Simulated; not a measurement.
# HfB: a listed cell, distorted in several ways

A set of self-consistent runs on HfB under random distortions, further strains and shifts, distortions that keep the symmetry, other functionals, to map its energy surface near the listed cell.

Program: an electronic-structure code. Level of theory: DFT PBEsol, scalar-relativistic, plane waves, PAW. These are calculated values, not measurements.

### Step 1. The structure to begin with

Symmetry: Fm-3m, No. 225, cubic system. Conventional cell: a = 4.620 Å, b = 4.620 Å, c = 4.620 Å, α = 90.00°, β = 90.00°, γ = 90.00°. Hf (site symmetry m-3m) has 6 B at 2.31 Å as nearest neighbours. B (site symmetry m-3m) has 6 Hf at 2.31 Å as nearest neighbours.

As a file:

```cif
data_structure
_symmetry_space_group_name_H-M 'P 1'
_symmetry_Int_Tables_number 1
_cell_length_a 3.2668
_cell_length_b 3.2668
_cell_length_c 3.2668
_cell_angle_alpha 60.000
_cell_angle_beta 60.000
_cell_angle_gamma 60.000
_cell_volume 24.65
loop_
_atom_site_label
_atom_site_type_symbol
_atom_site_fract_x
_atom_site_fract_y
_atom_site_fract_z
_atom_site_occupancy
Hf1 Hf 0.50000 0.50000 0.50000 1
B1 B 0.00000 0.00000 0.00000 1
```

The structure comes from the Crystallography Open Database.

### Step 2. Another functional, on a distorted cell: r2SCAN

What differs from the listed cell: strain xx, yy, zz, yz, xz, xy = +4.7, +4.7, +4.7, +0.0, +0.0, +0.0 %.

Input file input.yaml:

```yaml
crystal:
  lattice:
    - [0.0, 2.4184083, 2.4184083]
    - [2.4184083, 0.0, 2.4184083]
    - [2.4184083, 2.4184083, 0.0]
  atoms:
    - { symbol: Hf, position: [0.5, 0.5, 0.5] }
    - { symbol: B, position: [0.0, 0.0, 0.0] }
basis:
  ecutwfc: 500
kpoints:
  mp_grid: { grid: [16, 16, 16] }
hamiltonian:
  xc: r2scan
scf:
  occupations: { method: gaussian, width: 0.1 }
output:
  forces: true
  stress: true
  eigenvalues: true
```

The log of the run (excerpt; [...] marks lines left out):

```text
Warning: RAYON_NUM_THREADS=1 ignored (pool sized by the plan → 1); use --threads N
[...]
Pseudopotentials: kind: paw
Pseudopotential: Hf, paw, valence charge 26, recommended cutoff 500 eV (meta_gga), Hf.paw
Pseudopotential: B, paw, valence charge 3, recommended cutoff 500 eV (meta_gga), B.paw
Functional definition: r2SCAN
[...]
Crystal: 2 atoms, lattice volume = 28.289 Å³
Basis set: ecut = 500 eV, 725 PW (Γ), exchange–correlation on 100×100×100 points (64 copies of the dense FFT grid, shifted against one another)
Bands: 19, of which v1, the nominal top of the filled ones, is band 15 counted from 1 (14 counted from 0)
Symmetry: 48 space group operations
Space group: Fm-3m (ITA 225), of the structure as read, at distance tolerance 3.0e-5 Å
k-points: 145 of 4096
[...]
SCF iter   1: F=—  HF=-15890.545522 eV  |F-HF|=—  |Δ(HF+E_count)|=         —  Δρ=7.11e-3  dr2=8.55e-3  dr2_τ=9.84e-2  ethr=1.77e-3  ⟨swp⟩=4.0  Hψ=10740  notcnv=0
[...]
SCF iter   7: F=-15890.563983 eV  HF=-15890.563983 eV  |F-HF|=1.29e-8  |Δ(HF+E_count)|=   6.56e-8  Δρ=1.66e-5  dr2=7.40e-8  dr2_τ=2.07e-9  ethr=3.45e-10  ⟨swp⟩=5.8  Hψ=12131  notcnv=0
[...]
SCF converged after 7 iterations
Free energy (F): -15890.563983 eV
[...]
E sigma→0 (E₀):  -15890.561878 eV
Entropy (-TS):   -0.004209 eV (-2.104 meV/atom)
Fermi energy:    16.893707 eV
[...]
--- Forces (eV/Å), atoms counted from 1 ---
  atom   1  Hf     0.00000000    -0.00000000     0.00000000
  atom   2  B     -0.00000000     0.00000000    -0.00000000
[...]
--- Stress (GPa, compression-positive) ---
       -1.274891      -0.000000       0.000000
       -0.000000      -1.274891      -0.000000
        0.000000       0.000000      -1.274891
  P = ⅓ Tr σ = -1.2749 GPa (-12.749 kbar)
--- Band table (eV; the first three rows and the last of 145) ---
  k-point 0: bands = ["-45.3801", "-13.2370", "-13.2370", "-13.2370", "6.1570", "6.1619", "6.1619", "6.1619", "6.2197", "6.2197", "6.2197", "7.1702", "19.1686", "19.1686", "19.1686", "20.6838", "20.6838", "20.6838", "20.7138"]
[...]
```

It took 8.4 s on 1 thread of an x86-64 CPU, shared host; peak memory 0.5 GiB.

### Step 3. A distortion that keeps the symmetry

The change: strain xx, yy, zz, yz, xz, xy = +2.3, +2.3, +2.3, +0.0, +0.0, +0.0 %.

Input file input.yaml:

```yaml
crystal:
  lattice:
    - [0.0, 2.3630838, 2.3630838]
    - [2.3630838, 0.0, 2.3630838]
    - [2.3630838, 2.3630838, 0.0]
  atoms:
    - { symbol: Hf, position: [0.5, 0.5, 0.5] }
    - { symbol: B, position: [0.0, 0.0, 0.0] }
basis:
  ecutwfc: 420
kpoints:
  mp_grid: { grid: [16, 16, 16] }
hamiltonian:
  xc: pbesol
scf:
  occupations: { method: gaussian, width: 0.1 }
output:
  forces: true
  stress: true
  eigenvalues: true
```

The log of the run (excerpt; [...] marks lines left out):

```text
Warning: RAYON_NUM_THREADS=1 ignored (pool sized by the plan → 1); use --threads N
[...]
[... 1 set-up line as earlier in the session ...]
Pseudopotential: Hf, paw, valence charge 26, recommended cutoff 420 eV (normal), Hf.paw
Pseudopotential: B, paw, valence charge 3, recommended cutoff 420 eV (normal), B.paw
Functional definition: PBEsol
[...]
Crystal: 2 atoms, lattice volume = 26.392 Å³
Basis set: ecut = 420 eV, 531 PW (Γ), exchange–correlation on 48×48×48 points (8 copies of the dense FFT grid, shifted against one another)
Bands: 19, of which v1, the nominal top of the filled ones, is band 15 counted from 1 (14 counted from 0)
[... 2 set-up lines as earlier in the session ...]
k-points: 145 of 4096
[...]
SCF iter   1: F=—  HF=-15751.546545 eV  |F-HF|=—  |Δ(HF+E_count)|=         —  Δρ=5.65e-3  dr2=1.14e-2  ethr=1.77e-3  ⟨swp⟩=4.4  Hψ=10943  notcnv=0
[...]
SCF iter   7: F=-15751.542810 eV  HF=-15751.542810 eV  |F-HF|=3.70e-9  |Δ(HF+E_count)|=   8.06e-7  Δρ=6.13e-6  dr2=8.53e-9  ethr=3.45e-10  ⟨swp⟩=7.0  Hψ=13669  notcnv=0
[...]
SCF converged after 7 iterations
Free energy (F): -15751.542810 eV
[...]
E sigma→0 (E₀):  -15751.540723 eV
Entropy (-TS):   -0.004175 eV (-2.087 meV/atom)
Fermi energy:    18.150586 eV
[...]
--- Forces (eV/Å), atoms counted from 1 ---
  atom   1  Hf     0.00000000    -0.00000000    -0.00000000
  atom   2  B     -0.00000000     0.00000000     0.00000000
[...]
--- Stress (GPa, compression-positive) ---
        7.473987       0.000000      -0.000000
        0.000000       7.473987      -0.000000
        0.000000      -0.000000       7.473987
  P = ⅓ Tr σ = 7.4740 GPa (74.740 kbar)
--- Band table (eV; the first three rows and the last of 145) ---
  k-point 0: bands = ["-42.0052", "-10.5238", "-10.5238", "-10.5238", "7.9906", "7.9981", "7.9981", "7.9981", "8.0677", "8.0677", "8.0677", "8.8066", "20.2025", "20.2025", "20.2025", "22.0011", "22.0011", "22.0011", "22.0528"]
[...]
```

Run time: 3.9 s. Hardware: 1 thread of an x86-64 CPU, shared host; peak memory 0.39 GiB.

### Step 4. Strain and moves within a subgroup

What differs from the listed cell: strain xx, yy, zz, yz, xz, xy = -2.6, -2.6, -2.6, +4.0, -4.0, +4.0 %; atoms moved by 0.06 Å root mean square, at most 0.06 Å.

Input file input.yaml:

```yaml
crystal:
  lattice:
    - [0.0, 2.3415315, 2.3415315]
    - [2.1567315, 0.1848, 2.1567315]
    - [2.3415315, 2.3415315, 0.0]
  atoms:
    - { symbol: Hf, position: [0.4925019446, 0.5224941663, 0.4925019446] }
    - { symbol: B, position: [0.0074980554, -0.0224941663, 0.0074980554] }
basis:
  ecutwfc: 420
kpoints:
  mp_grid: { grid: [15, 16, 15] }
hamiltonian:
  xc: pbesol
scf:
  occupations: { method: gaussian, width: 0.1 }
output:
  forces: true
  stress: true
  eigenvalues: true
  populations: true
```

The log of the run (excerpt; [...] marks lines left out):

```text
Warning: crystal.symmetry: narrowed to the stabiliser of the k-point mesh — unitary ops 6 → 2; excluded 4 operations that carry a point of the 15×16×15 mesh (shift [0, 0, 0]) off the mesh (the run samples exactly the mesh kpoints.mp_grid names, as under crystal.symmetry.detect: false, and [...]
Warning: RAYON_NUM_THREADS=1 ignored (pool sized by the plan → 1); use --threads N
[...]
[... 4 set-up lines as earlier in the session ...]
[...]
Crystal: 2 atoms, lattice volume = 22.637 Å³
Basis set: ecut = 420 eV, 439 PW (Γ), exchange–correlation on 48×48×48 points (8 copies of the dense FFT grid, shifted against one another)
Bands: 19, of which v1, the nominal top of the filled ones, is band 15 counted from 1 (14 counted from 0)
Symmetry: 2 space group operations
k-points: 968 of 3600 (time reversal used)
[...]
SCF iter   7: F=-15750.778273 eV  HF=-15750.778273 eV  |F-HF|=4.73e-9  |Δ(HF+E_count)|=   4.77e-9  Δρ=5.36e-6  dr2=3.75e-9  ethr=3.45e-10  ⟨swp⟩=5.8  Hψ=76263  notcnv=0
[...]
SCF converged after 7 iterations
Free energy (F): -15750.778273 eV
[...]
E sigma→0 (E₀):  -15750.776030 eV
Entropy (-TS):   -0.004486 eV (-2.243 meV/atom)
Fermi energy:    21.589887 eV
[...]
--- Forces (eV/Å), atoms counted from 1 ---
  atom   1  Hf    -0.67393476     0.67497634    -0.67393476
  atom   2  B      0.67393988    -0.67498158     0.67393988
[...]
--- Stress (GPa, compression-positive) ---
       50.047613      -3.336197       3.385575
       -3.336197      49.976726      -3.336197
        3.385575      -3.336197      50.047613
  P = ⅓ Tr σ = 50.0240 GPa (500.240 kbar)
--- Band table (eV; the first three rows and the last of 968) ---
  k-point 0: bands = ["-38.1313", "-6.6616", "-6.6610", "-6.4376", "11.5613", "11.8822", "11.8823", "11.8960", "11.9194", "11.9942", "12.0228", "12.0230", "22.7274", "22.7278", "24.7451", "25.0912", "25.0918", "26.5920", "26.5926"]
[...]
--- Löwdin populations: 2 sites ---
  site symbol       q [e]
     0     Hf     25.5208
     1      B      3.4568
  spilling = 0.000769 (of n_electrons = 29.000000)
```

It took 42 s on 1 thread of an x86-64 CPU, shared host; peak memory 0.75 GiB.

Per atom:

```csv
atom,Löwdin electrons
Hf1,25.52
B2,3.46
```

Sizes of the forces (eV/Å): Hf1 1.17, B2 1.17.

### Step 5. A distortion that keeps the symmetry

The change: strain xx, yy, zz, yz, xz, xy = +2.9, +2.9, +2.9, +0.0, +0.0, +0.0 %.

Input file input.yaml:

```yaml
crystal:
  lattice:
    - [0.0, 2.3762277, 2.3762277]
    - [2.3762277, 0.0, 2.3762277]
    - [2.3762277, 2.3762277, 0.0]
  atoms:
    - { symbol: Hf, position: [0.5, 0.5, 0.5] }
    - { symbol: B, position: [0.0, 0.0, 0.0] }
basis:
  ecutwfc: 420
kpoints:
  mp_grid: { grid: [16, 16, 16] }
hamiltonian:
  xc: pbesol
scf:
  occupations: { method: gaussian, width: 0.1 }
output:
  forces: true
  stress: true
  eigenvalues: true
  populations: true
```

The log of the run (excerpt; [...] marks lines left out):

```text
Warning: RAYON_NUM_THREADS=1 ignored (pool sized by the plan → 1); use --threads N
[...]
[... 4 set-up lines as earlier in the session ...]
[...]
Crystal: 2 atoms, lattice volume = 26.835 Å³
Basis set: ecut = 420 eV, 531 PW (Γ), exchange–correlation on 48×48×48 points (8 copies of the dense FFT grid, shifted against one another)
Bands: 19, of which v1, the nominal top of the filled ones, is band 15 counted from 1 (14 counted from 0)
[... 2 set-up lines as earlier in the session ...]
k-points: 145 of 4096
[...]
SCF iter   1: F=—  HF=-15751.562434 eV  |F-HF|=—  |Δ(HF+E_count)|=         —  Δρ=5.53e-3  dr2=1.12e-2  ethr=1.77e-3  ⟨swp⟩=4.3  Hψ=10826  notcnv=0
[...]
SCF converged after 7 iterations
Free energy (F): -15751.558778 eV
[...]
E sigma→0 (E₀):  -15751.556685 eV
Entropy (-TS):   -0.004186 eV (-2.093 meV/atom)
Fermi energy:    17.824493 eV
[...]
--- Forces (eV/Å), atoms counted from 1 ---
  atom   1  Hf     0.00000000     0.00000000    -0.00000000
  atom   2  B     -0.00000000     0.00000000     0.00000000
[...]
--- Stress (GPa, compression-positive) ---
        4.123460       0.000000      -0.000000
        0.000000       4.123460      -0.000000
       -0.000000       0.000000       4.123460
  P = ⅓ Tr σ = 4.1235 GPa (41.235 kbar)
--- Band table (eV; the first three rows and the last of 145) ---
  k-point 0: bands = ["-42.4054", "-10.9261", "-10.9261", "-10.9261", "7.5892", "7.5981", "7.5981", "7.5981", "7.6630", "7.6630", "7.6630", "8.5368", "19.8615", "19.8615", "19.8615", "21.6256", "21.6256", "21.6256", "21.6690"]
[...]
--- Löwdin populations: 2 sites ---
  site symbol       q [e]
     0     Hf     25.3939
     1      B      3.5794
  spilling = 0.000921 (of n_electrons = 29.000000)
```

Run time: 4.5 s. Hardware: 1 thread of an x86-64 CPU, shared host; peak memory 0.41 GiB.

Site by site:

```csv
atom,Löwdin electrons
Hf1,25.39
B2,3.58
```

### Step 6. A random distortion, cell strained

The change: strain xx, yy, zz, yz, xz, xy = +0.4, +0.8, -0.2, -0.3, +0.0, +0.1 %; atoms moved by 0.06 Å root mean square, at most 0.06 Å.

Input file input.yaml:

```yaml
crystal:
  lattice:
    - [0.0039039, 2.3209032, 2.2988196]
    - [2.3197251, -0.0044583, 2.3071818]
    - [2.3216424, 2.3311827, -0.0063756]
  atoms:
    - { symbol: Hf, position: [0.4795735931, 0.5155822511, 0.5036168831] }
    - { symbol: B, position: [0.0204264069, -0.0155822511, -0.0036168831] }
basis:
  ecutwfc: 420
kpoints:
  mp_grid: { grid: [14, 14, 14] }
hamiltonian:
  xc: pbesol
scf:
  occupations: { method: gaussian, width: 0.1 }
output:
  forces: true
  stress: true
  eigenvalues: true
  populations: true
```

The log of the run (excerpt; [...] marks lines left out):

```text
Warning: RAYON_NUM_THREADS=1 ignored (pool sized by the plan → 1); use --threads N
[...]
[... 4 set-up lines as earlier in the session ...]
[...]
Crystal: 2 atoms, lattice volume = 24.900 Å³
Basis set: ecut = 420 eV, 531 PW (Γ), exchange–correlation on 48×48×48 points (8 copies of the dense FFT grid, shifted against one another)
Bands: 19, of which v1, the nominal top of the filled ones, is band 15 counted from 1 (14 counted from 0)
Symmetry: 1 space group operations
Space group: P1 (ITA 1), of the structure as read, at distance tolerance 2.9e-5 Å
k-points: 1376 of 2744 (time reversal used)
[...]
SCF converged after 7 iterations
Free energy (F): -15751.330392 eV
[...]
E sigma→0 (E₀):  -15751.327733 eV
Entropy (-TS):   -0.005317 eV (-2.658 meV/atom)
Fermi energy:    19.325197 eV
[...]
--- Forces (eV/Å), atoms counted from 1 ---
  atom   1  Hf    -0.97678841     0.81121092     0.24360899
  atom   2  B      0.97678178    -0.81120511    -0.24360720
[...]
--- Stress (GPa, compression-positive) ---
       22.573306       0.807398       0.218839
        0.807398      20.023680       0.115176
        0.218839       0.115176      22.820353
  P = ⅓ Tr σ = 21.8058 GPa (218.058 kbar)
--- Band table (eV; the first three rows and the last of 1376) ---
  k-point 0: bands = ["-40.5750", "-9.0924", "-9.0879", "-9.0774", "9.4176", "9.4277", "9.4280", "9.4306", "9.5168", "9.5176", "9.5184", "9.8120", "21.1801", "21.2357", "21.3761", "22.5322", "23.0446", "23.7109", "24.0671"]
[...]
--- Löwdin populations: 2 sites ---
  site symbol       q [e]
     0     Hf     25.4476
     1      B      3.5287
  spilling = 0.000817 (of n_electrons = 29.000000)
```

It took 67 s on 1 thread of an x86-64 CPU, shared host; peak memory 0.93 GiB.

Site by site:

```csv
atom,Löwdin electrons
Hf1,25.45
B2,3.53
```

Sizes of the forces (eV/Å): Hf1 1.29, B2 1.29.

### Step 7. Another functional, on a distorted cell: PBE

Against the listed cell: strain xx, yy, zz, yz, xz, xy = +3.0, +3.0, +3.0, +0.0, +0.0, +0.0 %.

Input file input.yaml:

```yaml
crystal:
  lattice:
    - [0.0, 2.3789997, 2.3789997]
    - [2.3789997, 0.0, 2.3789997]
    - [2.3789997, 2.3789997, 0.0]
  atoms:
    - { symbol: Hf, position: [0.5, 0.5, 0.5] }
    - { symbol: B, position: [0.0, 0.0, 0.0] }
basis:
  ecutwfc: 420
kpoints:
  mp_grid: { grid: [16, 16, 16] }
hamiltonian:
  xc: pbe
scf:
  occupations: { method: gaussian, width: 0.1 }
output:
  forces: true
  stress: true
  eigenvalues: true
  populations: true
```

The log of the run (excerpt; [...] marks lines left out):

```text
Warning: RAYON_NUM_THREADS=1 ignored (pool sized by the plan → 1); use --threads N
[...]
[... 3 set-up lines as earlier in the session ...]
Functional definition: PBE
[...]
Crystal: 2 atoms, lattice volume = 26.929 Å³
Basis set: ecut = 420 eV, 531 PW (Γ), exchange–correlation on 48×48×48 points (8 copies of the dense FFT grid, shifted against one another)
Bands: 19, of which v1, the nominal top of the filled ones, is band 15 counted from 1 (14 counted from 0)
[... 2 set-up lines as earlier in the session ...]
k-points: 145 of 4096
[...]
SCF iter   1: F=—  HF=-15878.078783 eV  |F-HF|=—  |Δ(HF+E_count)|=         —  Δρ=2.20e-3  dr2=1.10e-3  ethr=1.77e-3  ⟨swp⟩=4.3  Hψ=10851  notcnv=0
[...]
SCF converged after 6 iterations
Free energy (F): -15878.078665 eV
[...]
E sigma→0 (E₀):  -15878.076539 eV
Entropy (-TS):   -0.004254 eV (-2.127 meV/atom)
Fermi energy:    17.888732 eV
[...]
--- Forces (eV/Å), atoms counted from 1 ---
  atom   1  Hf     0.00000000    -0.00000000     0.00000000
  atom   2  B     -0.00000000    -0.00000000     0.00000000
[...]
--- Stress (GPa, compression-positive) ---
        8.802578       0.000000      -0.000000
        0.000000       8.802578       0.000000
       -0.000000      -0.000000       8.802578
  P = ⅓ Tr σ = 8.8026 GPa (88.026 kbar)
--- Band table (eV; the first three rows and the last of 145) ---
  k-point 0: bands = ["-42.3975", "-10.9155", "-10.9155", "-10.9155", "7.6056", "7.6138", "7.6138", "7.6138", "7.6776", "7.6776", "7.6776", "8.6000", "19.9686", "19.9686", "19.9686", "21.6400", "21.6400", "21.6400", "21.7491"]
[...]
--- Löwdin populations: 2 sites ---
  site symbol       q [e]
     0     Hf     25.3655
     1      B      3.6085
  spilling = 0.000899 (of n_electrons = 29.000000)
```

Wall time 4.2 s (1 thread of an x86-64 CPU, shared host); peak memory 0.39 GiB.

By site:

```csv
atom,Löwdin electrons
Hf1,25.37
B2,3.61
```

### Step 8. A distortion that keeps the symmetry

The change: strain xx, yy, zz, yz, xz, xy = +2.0, +2.0, +2.0, +0.0, +0.0, +0.0 %.

Changes to input.yaml since step 7:

```diff
@@ -2,5 +2,5 @@
   lattice:
-    - [0.0, 2.3789997, 2.3789997]
-    - [2.3789997, 0.0, 2.3789997]
-    - [2.3789997, 2.3789997, 0.0]
+    - [0.0, 2.3573088, 2.3573088]
+    - [2.3573088, 0.0, 2.3573088]
+    - [2.3573088, 2.3573088, 0.0]
   atoms:
@@ -13,3 +13,3 @@
 hamiltonian:
-  xc: pbe
+  xc: pbesol
 scf:
```

The log of the run (excerpt; [...] marks lines left out):

```text
Warning: RAYON_NUM_THREADS=1 ignored (pool sized by the plan → 1); use --threads N
[...]
[... 4 set-up lines as earlier in the session ...]
[...]
Crystal: 2 atoms, lattice volume = 26.199 Å³
Basis set: ecut = 420 eV, 531 PW (Γ), exchange–correlation on 48×48×48 points (8 copies of the dense FFT grid, shifted against one another)
Bands: 19, of which v1, the nominal top of the filled ones, is band 15 counted from 1 (14 counted from 0)
[... 2 set-up lines as earlier in the session ...]
k-points: 145 of 4096
[...]
SCF iter   1: F=—  HF=-15751.536639 eV  |F-HF|=—  |Δ(HF+E_count)|=         —  Δρ=5.71e-3  dr2=1.15e-2  ethr=1.77e-3  ⟨swp⟩=4.5  Hψ=11069  notcnv=0
[...]
SCF converged after 7 iterations
Free energy (F): -15751.532880 eV
[...]
E sigma→0 (E₀):  -15751.530792 eV
Entropy (-TS):   -0.004174 eV (-2.087 meV/atom)
Fermi energy:    18.296118 eV
[...]
--- Forces (eV/Å), atoms counted from 1 ---
  atom   1  Hf     0.00000000    -0.00000000    -0.00000000
  atom   2  B     -0.00000000    -0.00000000    -0.00000000
[...]
--- Stress (GPa, compression-positive) ---
        9.018520       0.000000       0.000000
        0.000000       9.018520       0.000000
       -0.000000       0.000000       9.018520
  P = ⅓ Tr σ = 9.0185 GPa (90.185 kbar)
--- Band table (eV; the first three rows and the last of 145) ---
  k-point 0: bands = ["-41.8273", "-10.3448", "-10.3448", "-10.3448", "8.1692", "8.1760", "8.1760", "8.1760", "8.2478", "8.2478", "8.2478", "8.9273", "20.3543", "20.3543", "20.3543", "22.1684", "22.1684", "22.1684", "22.2237"]
[...]
--- Löwdin populations: 2 sites ---
  site symbol       q [e]
     0     Hf     25.4098
     1      B      3.5645
  spilling = 0.000886 (of n_electrons = 29.000000)
```

Run time: 4.6 s. Hardware: 1 thread of an x86-64 CPU, shared host; peak memory 0.41 GiB.

Per atom:

```csv
atom,Löwdin electrons
Hf1,25.41
B2,3.56
```

### Step 9. Results

```
step                                             case  energy (meV/atom)  pressure (GPa)  largest force (eV/Å)  gap on the mesh (eV)
   2  another functional, on a distorted cell: r2SCAN                n/a            -1.3                  0.00                  0.00
   3             a distortion that keeps the symmetry               +0.0             7.5                  0.00                  0.00
   4               strain and moves within a subgroup            +382.3*            50.0                  1.17                  0.00
   5             a distortion that keeps the symmetry               -8.0             4.1                  0.00                  0.00
   6               a random distortion, cell strained            +106.5*            21.8                  1.29                  0.00
   7     another functional, on a distorted cell: PBE                n/a             8.8                  0.00                  0.00
   8             a distortion that keeps the symmetry               +5.0             9.0                  0.00                  0.00
```

Energies are counted from step 3, with the smearing taken to zero; a star marks another k mesh, which can shift energies by itself, so starred rows don't rank against the others. Other atoms or functionals have another zero of energy (n/a). A gap of 0.00 means none on the mesh at this level.

**Reading.** Among the distorted cells of the listed formula and level the largest force, 1.29 eV/Å, comes in step 6, shared by 2 atoms. The pressure is 50.0 GPa in the smallest cell and 4.1 GPa in the largest; between them shape and moved atoms count too. The distorted cells of the listed formula and level show no gap on the mesh. The runs treat Hf without spin-orbit coupling.
